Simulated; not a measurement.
# H2BrO (doublet): inputs that go wrong at distance O1–H3 along a hydrogen transfer = 1.435 Å

2 inputs are run for H2BrO (doublet) as typed; the log has to tell whether the result can be used and what must change.

The runs use an electronic-structure code, Gaussian basis; the settings change from run to run.

8 further runs of the same task are left out: 1 for a mislabelled method, 2 for a known fault of the program, 5 that didn't finish.

## 1. What is computed

The geometry derives from fragments relaxed apart (PBE0/def2-TZVP) and kept rigid, so it is no stationary point. A hydrogen atom is moved between rigid fragments. No spin-orbit coupling is included. 

4 atoms, charge 0, spin multiplicity 2.

Atoms are counted from 1 here; the program's logs count them from 0.

Bond lengths: O1–H2 0.960 Å, H3–Br4 1.720 Å.

## 2. Input 1

Contents of in.yaml:

```yaml
crystal:
  periodic: [false, false, false]
  atoms:
    - {symbol: O, position_ang: [-1.085173, -0.231644, 0.000000]}
    - {symbol: H, position_ang: [-1.334482, 0.694932, 0.000000]}
    - {symbol: H, position_ang: [0.349827, -0.231644, 0.000000]}
    - {symbol: Br, position_ang: [2.069827, -0.231644, 0.000000]}
basis:
  gaussian: {orbitals: cc-pVDZ}
magnetization: {spin_polarized: false, initial_magnetization: 1}
correlation: {method: fic_mrcisd_q, electrons: valence, active_space: {window: {electrons: 3, orbitals: 3}, places: [1, 2]}}
```

Run with:

```bash
$ dft run in.yaml --threads 1 --pin off --events-out ev --progress --plain --max-ram 2393MiB
```

Log:

```text
Error: invalid value for `correlation.active_space`: name one of window, places and ras
```

Run time: 0.03 s. Hardware: 1 thread of Arm Neoverse V2, shared host.

**Diagnosis.** The run was refused. The active space is defined twice. Fix: keep one definition.

## 3. Input 2

Contents of in.yaml:

```yaml
crystal:
  periodic: [false, false, false]
  atoms:
    - {symbol: O, position_ang: [-1.085173, -0.231644, 0.000000]}
    - {symbol: H, position_ang: [-1.334482, 0.694932, 0.000000]}
    - {symbol: H, position_ang: [0.349827, -0.231644, 0.000000]}
    - {symbol: Br, position_ang: [2.069827, -0.231644, 0.000000]}
basis:
  gaussian: {orbitals: cc-pVDZ}
magnetization: {spin_polarized: false, initial_magnetization: 1}
correlation: {method: sc_nevpt2, electrons: valence, active_space: {window: {electrons: 7, orbitals: 2}}}
```

Launched as before.

Log:

```text
Functional definition: HF
  name "HF"
  cite "Fock, Z. Phys. 61, 126 (1930) doi:10.1007/BF01340294"
  parent pbe
  exchange = exact_x
  correlation = 0
532 factors; integrals over basis functions are off by at most 1.9e-3 eV
mean field evaluation 1: about -72059.4071 eV, gradient 4.0e1 eV
mean field evaluation 2: about -72059.4074 eV, gradient 4.0e1 eV
mean field evaluation 4: about -72062.1116 eV, gradient 1.9e1 eV
mean field evaluation 8: about -72063.0916 eV, gradient 3.6e-1 eV
mean field evaluation 16: about -72064.5306 eV, gradient 6.4e0 eV
mean field evaluation 32: about -72056.8436 eV, gradient 3.2e1 eV
mean field evaluation 64: about -72064.4483 eV, gradient 8.3e-3 eV
mean field evaluation 96: about -72064.3658 eV, gradient 1.8e0 eV
mean field evaluation 128: about -72063.0349 eV, gradient 3.4e0 eV
mean field -72064.79854171 eV, -2648.3324991330 hartree, gradient 1.4e-6 eV, S^2 0.750000; 10 other end points of the search recorded, 0 dependent functions left out
reference -72064.79854171 eV, -2648.3324991330 hartree; 23, 22 occupied and 28, 29 virtual orbitals, 532 factors
Error: 7 electrons in 2 orbitals form no window around the highest filled level of the reference
```

It took 3.2 s on 1 thread of Arm Neoverse V2, shared host.

What is wrong: The run stopped with an error. The active window can't be built from these electrons and orbitals. To mend it, choose counts that fit the spin, the electrons and the basis.

## 4. Summary

```
input                  level                ended                                                               cause    time
    1  MRCISD+Q(3,3)/cc-pVDZ              refused                                   the active space is defined twice  0.03 s
    2    NEVPT2(7,2)/cc-pVDZ  stopped by an error  the active window can't be built from these electrons and orbitals   3.2 s
```

1 refused, 1 stopped by an error.
